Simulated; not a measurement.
# CuN+ (quartet): one geometry, many settings

Aim: run CuN+ (quartet) at one geometry under a spread of methods and options, and see what each costs and gives.

Computed with an electronic-structure code, Gaussian basis. Level: the settings change from run to run.

11 further runs of the same task are left out: 2 for a known fault of the program, 3 that didn't finish, 6 set aside as unsound or not needed.

### 1 The geometry

The geometry is a PBE0/def2-TZVP stationary point (not a proven minimum) of the parent state, kept for this charge and spin.

2 atoms, charge 1, spin multiplicity 4.

Atoms are counted from 1 here; the program's logs count them from 0.

Bond lengths: Cu1–N2 1.829 Å.

Geometry (Å):

```
Cu    0.00000    0.00000    0.00000
N     0.00000    0.00000    1.82880
```

### 2 MP2 on UHF/def2-SVP

File in.yaml:

```yaml
crystal:
  periodic: [false, false, false]
  atoms:
    - {symbol: Cu, position_ang: [0.000000, 0.000000, 0.000000]}
    - {symbol: N, position_ang: [0.000000, 0.000000, 1.828800]}
basis:
  gaussian: {orbitals: def2-SVP}
total_charge: 1
magnetization: {spin_polarized: true, initial_magnetization: 3}
correlation: {method: mp2, electrons: valence}
scf: {lower_state_search: light}
```

The run is started by

```sh
$ dft run in.yaml --threads 1 --pin off --events-out ev --progress --plain --max-ram 2393MiB
```

Log:

```text
Functional definition: HF
  name "HF"
  cite "Fock, Z. Phys. 61, 126 (1930) doi:10.1007/BF01340294"
  parent pbe
  exchange = exact_x
  correlation = 0
486 factors; integrals over basis functions are off by at most 1.0e-3 eV
mean field evaluation 1: about -46050.7662 eV, gradient 6.0e1 eV
mean field evaluation 2: about -46050.8784 eV, gradient 6.0e1 eV
mean field evaluation 4: about -46062.5980 eV, gradient 3.9e0 eV
mean field evaluation 8: about -46062.9571 eV, gradient 4.1e-1 eV
mean field evaluation 16: about -46056.2262 eV, gradient 4.0e1 eV
mean field evaluation 32: about -46060.7715 eV, gradient 3.3e-1 eV
mean field evaluation 64: about -46062.8493 eV, gradient 2.8e0 eV
mean field evaluation 96: about -46060.7723 eV, gradient 3.2e-5 eV
mean field evaluation 128: about -46060.4032 eV, gradient 1.6e0 eV
mean field evaluation 160: about -46062.9592 eV, gradient 9.1e-2 eV
mean field -46062.95959620 eV, -1692.7825425648 hartree, gradient 4.4e-6 eV, S^2 3.762322; 7 other end points of the search recorded, 0 dependent functions left out
6 core orbitals not correlated: weight in the atoms' cores, before any rotation towards them, 1.000 or more for the frozen orbitals, at most 0.000 for the correlated occupied ones
reference -46062.95959620 eV, -1692.7825425648 hartree; 13, 10 occupied and 26, 29 virtual orbitals, 486 factors
second order -11.75446029 eV of doubles, -0.00000000 eV of singles
Total energy: -46074.71405649 eV, -1693.2145110131 hartree
```

Wall time 1.7 s (1 thread of Arm Neoverse V2, shared host).

From the report: ⟨S²⟩ of the determinant 3.762 (pure quartet: 3.75).

### 3 HF/def2-SVP

File in.yaml:

```yaml
crystal:
  periodic: [false, false, false]
  atoms:
    - {symbol: Cu, position_ang: [0.000000, 0.000000, 0.000000]}
    - {symbol: N, position_ang: [0.000000, 0.000000, 1.828800]}
basis:
  gaussian: {orbitals: def2-SVP, fitting: {mean_field: def2-universal-jkfit}}
total_charge: 1
magnetization: {spin_polarized: true, initial_magnetization: 3}
hamiltonian: {xc: hf}
accuracy: high
output: {forces: true, orbitals: {seedname: orbitals}}
```

The command is unchanged.

Log, shortened:

```text
Functional definition: HF
  name "HF"
  cite "Fock, Z. Phys. 61, 126 (1930) doi:10.1007/BF01340294"
  parent pbe
[...]
341 factors; integrals over basis functions are off by at most 7.3e-2 eV
[...]
mean field -46062.95662114 eV, -1692.7824332334 hartree, gradient 1.9e-8 eV, S^2 3.762323; 0 other end points of the search recorded, 0 dependent functions left out
[...]
reference -46062.95662114 eV, -1692.7824332334 hartree; 19, 16 occupied and 26, 29 virtual orbitals, 341 factors
Total energy: -46062.95662114 eV, -1692.7824332334 hartree
Atom 0 at     0.000000     0.000000     0.000000 Å, force     0.000000     0.000000    -3.204444 eV/Å
Atom 1 at     0.000000     0.000000     1.828800 Å, force    -0.000000    -0.000000     3.204444 eV/Å
Dipole moment:    -0.000000    -0.000000    -0.186372 e Å
```

Run time: 0.84 s. Hardware: 1 thread of Arm Neoverse V2, shared host.

From the report: ⟨S²⟩ of the determinant 3.762 (pure quartet: 3.75).

### 4 MP2 on ROHF/def2-SVP

File in.yaml:

```yaml
crystal:
  periodic: [false, false, false]
  atoms:
    - {symbol: Cu, position_ang: [0.000000, 0.000000, 0.000000]}
    - {symbol: N, position_ang: [0.000000, 0.000000, 1.828800]}
basis:
  gaussian: {orbitals: def2-SVP}
total_charge: 1
magnetization: {spin_polarized: false, initial_magnetization: 3}
correlation: {method: mp2, electrons: outside_noble_gas}
```

The command is unchanged.

Log, shortened:

```text
Functional definition: HF
  name "HF"
  cite "Fock, Z. Phys. 61, 126 (1930) doi:10.1007/BF01340294"
  parent pbe
[...]
486 factors; integrals over basis functions are off by at most 1.0e-3 eV
[...]
mean field -46062.82914040 eV, -1692.7777484028 hartree, gradient 1.9e-6 eV, S^2 3.750000; 9 other end points of the search recorded, 0 dependent functions left out
[...]
10 core orbitals not correlated: weight in the atoms' cores, before any rotation towards them, 1.000 or more for the frozen orbitals, at most 0.000 for the correlated occupied ones
reference -46062.82914040 eV, -1692.7777484028 hartree; 9, 6 occupied and 26, 29 virtual orbitals, 486 factors
second order -9.74992492 eV of doubles, -0.07741719 eV of singles
Total energy: -46072.65648252 eV, -1693.1388965642 hartree
```

It took 3.2 s on 1 thread of Arm Neoverse V2, shared host.

### 5 BCCD(T)/6-31G*

File in.yaml:

```yaml
crystal:
  periodic: [false, false, false]
  atoms:
    - {symbol: Cu, position_ang: [0.000000, 0.000000, 0.000000]}
    - {symbol: N, position_ang: [0.000000, 0.000000, 1.828800]}
basis:
  gaussian: {orbitals: "6-31G*"}
total_charge: 1
magnetization: {spin_polarized: false, initial_magnetization: 3}
hamiltonian: {xc: {name: B3LYP}}
correlation: {method: bccd_t, electrons: outside_noble_gas}
scf: {omitted_lower_state_checks: [cluster_reference]}
```

Launched as before.

Log, shortened:

```text
Functional definition: B3LYP
  name "B3LYP"
  cite "Stephens, Devlin, Chabalowski & Frisch, J. Phys. Chem. 98, 11623 (1994) doi:10.1021/j100096a001"
  cite "Becke, Phys. Rev. A 38, 3098 (1988) doi:10.1103/PhysRevA.38.3098"
  cite "Lee, Yang & Parr, Phys. Rev. B 37, 785 (1988) doi:10.1103/PhysRevB.37.785"
  cite "Vosko, Wilk & Nusair, Can. J. Phys. 58, 1200 (1980) doi:10.1139/p80-159"
[...]
463 factors; integrals over basis functions are off by at most 1.4e-3 eV
[...]
mean field -46110.89712072 eV, -1694.5442140979 hartree, gradient 5.5e-6 eV, S^2 3.750000; 6 other end points of the search recorded, 0 dependent functions left out
10 core orbitals not correlated: weight in the atoms' cores, before any rotation towards them, 1.000 or more for the frozen orbitals, at most 0.000 for the correlated occupied ones
reference -46060.40171071 eV, -1692.6885420069 hartree; 9, 6 occupied and 32, 35 virtual orbitals, 463 factors
second order -11.70026101 eV of doubles, -0.97002392 eV of singles
cycle   1  -9.05379527 eV  change     3.5e0 eV  update   2.6e-1
[...]
cycle  20  -10.83954087 eV  change    6.1e-6 eV  update   7.3e-6
perturbative correction -0.51009491 eV, -0.0187456420 hartree
Total energy: -46071.75134648 eV, -1693.1056334285 hartree
Checks for a lower state left out: cluster_reference
```

It took 4.9 s on 1 thread of Arm Neoverse V2, shared host.

From the report: correlation -11.3496 eV; largest double amplitude 0.06.

### 6 BCCD(T) on UHF/def2-SVPD

File in.yaml:

```yaml
crystal:
  periodic: [false, false, false]
  atoms:
    - {symbol: Cu, position_ang: [0.000000, 0.000000, 0.000000]}
    - {symbol: N, position_ang: [0.000000, 0.000000, 1.828800]}
basis:
  gaussian: {orbitals: def2-SVPD}
total_charge: 1
magnetization: {spin_polarized: true, initial_magnetization: 3}
correlation: {method: bccd_t, electrons: outside_noble_gas}
scf: {lower_state_search: full}
```

The command is unchanged.

Log, shortened:

```text
Functional definition: HF
  name "HF"
  cite "Fock, Z. Phys. 61, 126 (1930) doi:10.1007/BF01340294"
  parent pbe
[...]
557 factors; integrals over basis functions are off by at most 1.1e-3 eV
[...]
mean field -46063.05619743 eV, -1692.7860925947 hartree, gradient 7.9e-6 eV, S^2 3.763231; 18 other end points of the search recorded, 0 dependent functions left out
determinant -46063.05619743 eV, -1692.7860925947 hartree, with singles and doubles -46072.56906394 eV, -1693.1356839908 hartree
determinant -46061.09496275 eV, -1692.7140185497 hartree, with singles and doubles -46069.13610273 eV, -1693.0095249934 hartree
determinant -46061.08095374 eV, -1692.7135037279 hartree, with singles and doubles -46069.38491203 eV, -1693.0186685664 hartree
determinant -46061.01371475 eV, -1692.7110327405 hartree, with singles and doubles -46069.30651738 eV, -1693.0157876163 hartree
determinant -46060.32995176 eV, -1692.6859049143 hartree, with singles and doubles -46067.80632204 eV, -1692.9606564545 hartree
10 core orbitals not correlated: weight in the atoms' cores, before any rotation towards them, 1.000 or more for the frozen orbitals, at most 0.000 for the correlated occupied ones
reference -46063.05619743 eV, -1692.7860925947 hartree; 9, 6 occupied and 35, 38 virtual orbitals, 557 factors
second order -9.94596614 eV of doubles, -0.00000000 eV of singles
cycle   1  -9.39218067 eV  change    1.2e-1 eV  update   3.1e-2
[...]
cycle  13  -9.40825745 eV  change    3.9e-6 eV  update   6.7e-6
perturbative correction -0.58042998 eV, -0.0213304083 hartree
Total energy: -46073.04488486 eV, -1693.1531700870 hartree
```

Run time: 15 s. Hardware: 1 thread of Arm Neoverse V2, shared host.

From the report: ⟨S²⟩ of the determinant 3.763 (pure quartet: 3.75); correlation -9.9887 eV; largest double amplitude 0.03.

### 7 CCSDT on ROHF/def2-SVP

File in.yaml:

```yaml
crystal:
  periodic: [false, false, false]
  atoms:
    - {symbol: Cu, position_ang: [0.000000, 0.000000, 0.000000]}
    - {symbol: N, position_ang: [0.000000, 0.000000, 1.828800]}
basis:
  gaussian: {orbitals: def2-SVP}
total_charge: 1
magnetization: {spin_polarized: false, initial_magnetization: 3}
hamiltonian: {pseudopotentials: {relativity: scalar}}
correlation: {method: ccsdt, electrons: outside_noble_gas}
```

Launched as before.

Log, shortened:

```text
Functional definition: HF
  name "HF"
  cite "Fock, Z. Phys. 61, 126 (1930) doi:10.1007/BF01340294"
  parent pbe
[...]
829 factors; integrals over basis functions are off by at most 1.6e-7 eV
[...]
mean field -46375.45962673 eV, -1704.2667068667 hartree, gradient 2.1e-6 eV, S^2 3.750000; 9 other end points of the search recorded, 0 dependent functions left out
[...]
determinant -46375.45962673 eV, -1704.2667068667 hartree, with singles and doubles -46384.88756754 eV, -1704.6131773010 hartree
determinant -46372.91542108 eV, -1704.1732090336 hartree, with singles and doubles -46381.65250583 eV, -1704.4942909760 hartree
determinant -46372.88120031 eV, -1704.1719514435 hartree, with singles and doubles -46381.54955477 eV, -1704.4905075945 hartree
determinant -46370.51896265 eV, -1704.0851408109 hartree, with singles and doubles -46378.90930058 eV, -1704.3934800424 hartree
determinant -46369.90387679 eV, -1704.0625368225 hartree, with singles and doubles -46377.99655130 eV, -1704.3599371250 hartree
determinant -46369.82065902 eV, -1704.0594786258 hartree, with singles and doubles -46377.90939627 eV, -1704.3567342369 hartree
10 core orbitals not correlated: weight in the atoms' cores, before any rotation towards them, 1.000 or more for the frozen orbitals, at most 0.000 for the correlated occupied ones
reference -46375.45962673 eV, -1704.2667068667 hartree; 9, 6 occupied and 26, 29 virtual orbitals, 829 factors
second order -9.74996571 eV of doubles, -0.07688309 eV of singles
cycle   1  -8.83026376 eV  change     1.0e0 eV  update   1.4e-1
[...]
cycle  27  -9.83111395 eV  change   -1.8e-6 eV  update   1.3e-6
Total energy: -46385.29074067 eV, -1704.6279936405 hartree
Relativity: scalar
```

Wall time 23 s (1 thread of Arm Neoverse V2, shared host); peak memory 0.25 GiB.

From the report: correlation -9.8311 eV; T1 0.041; largest double amplitude 0.05.

### 8 CCSD(T) on UHF/6-31G*

File in.yaml:

```yaml
crystal:
  periodic: [false, false, false]
  atoms:
    - {symbol: Cu, position_ang: [0.000000, 0.000000, 0.000000]}
    - {symbol: N, position_ang: [0.000000, 0.000000, 1.828800]}
basis:
  gaussian: {orbitals: "6-31G*"}
total_charge: 1
magnetization: {spin_polarized: true, initial_magnetization: 3}
correlation: {method: ccsd_t, electrons: valence}
```

The command is unchanged.

Log, shortened:

```text
Functional definition: HF
  name "HF"
  cite "Fock, Z. Phys. 61, 126 (1930) doi:10.1007/BF01340294"
  parent pbe
[...]
463 factors; integrals over basis functions are off by at most 1.4e-3 eV
[...]
mean field -46062.18999415 eV, -1692.7542602113 hartree, gradient 3.4e-6 eV, S^2 3.777604; 23 other end points of the search recorded, 0 dependent functions left out
determinant -46062.18999415 eV, -1692.7542602113 hartree, with singles and doubles -46072.95498488 eV, -1693.1498663239 hartree
determinant -46061.76397654 eV, -1692.7386043528 hartree, with singles and doubles -46071.44329189 eV, -1693.0943126309 hartree
determinant -46061.75675995 eV, -1692.7383391480 hartree, with singles and doubles -46072.63956083 eV, -1693.1382747038 hartree
determinant -46061.66292996 eV, -1692.7348909596 hartree, with singles and doubles -46072.89354389 eV, -1693.1476084092 hartree
[...]
determinant -46059.21248876 eV, -1692.6448389064 hartree, with singles and doubles -46068.39732100 eV, -1692.9823752654 hartree
determinant -46062.18999415 eV, -1692.7542602113 hartree, with singles and doubles -46073.01473377 eV, -1693.1520620551 hartree
determinant -46061.75675995 eV, -1692.7383391480 hartree, with singles and doubles -46072.92553678 eV, -1693.1487841260 hartree
determinant -46061.66292996 eV, -1692.7348909596 hartree, with singles and doubles -46072.97476807 eV, -1693.1505933426 hartree
6 core orbitals not correlated: weight in the atoms' cores, before any rotation towards them, 1.000 or more for the frozen orbitals, at most 0.000 for the correlated occupied ones
reference -46062.18999415 eV, -1692.7542602113 hartree; 13, 10 occupied and 32, 35 virtual orbitals, 463 factors
second order -11.51050249 eV of doubles, -0.00000000 eV of singles
cycle   1  -10.82473645 eV  change    3.2e-6 eV  update   2.5e-6
perturbative correction -0.37139793 eV, -0.0136486222 hartree
Total energy: -46073.38612853 eV, -1693.1657105609 hartree
```

Run time: 31 s. Hardware: 1 thread of Arm Neoverse V2, shared host.

From the report: ⟨S²⟩ of the determinant 3.778 (pure quartet: 3.75); correlation -11.1961 eV; T1 0.052; largest double amplitude 0.07.

### 9 The runs in one table

| level | correlated | functions | energy (eV) | time |
| --- | --- | --- | --- | --- |
| MP2 on UHF/def2-SVP | valence | 45 | -46074.7141 | 1.7 s |
| HF/def2-SVP |  | 45 | -46062.9566 | 0.84 s |
| MP2 on ROHF/def2-SVP | outside noble gas | 45 | -46072.6565 | 3.2 s |
| BCCD(T)/6-31G* (on B3LYP orbitals) | outside noble gas | 51 | -46071.7513 | 4.9 s |
| BCCD(T) on UHF/def2-SVPD | outside noble gas | 54 | -46073.0449 | 15 s |
| CCSDT on ROHF/def2-SVP (relativity set) | outside noble gas | 45 | -46385.2907 | 23 s |
| CCSD(T) on UHF/6-31G* | valence | 51 | -46073.3861 | 31 s |

### 10 Results

```
quantity                        value
    runs                            7
quickest          HF/def2-SVP, 0.84 s
 slowest  CCSD(T) on UHF/6-31G*, 31 s
```

In words: Total energies in different bases, with other cores or another treatment of relativity can't be set against each other. CCSD(T) on UHF/6-31G* took 37 times as long as HF/def2-SVP; the jobs differ in more than the method.
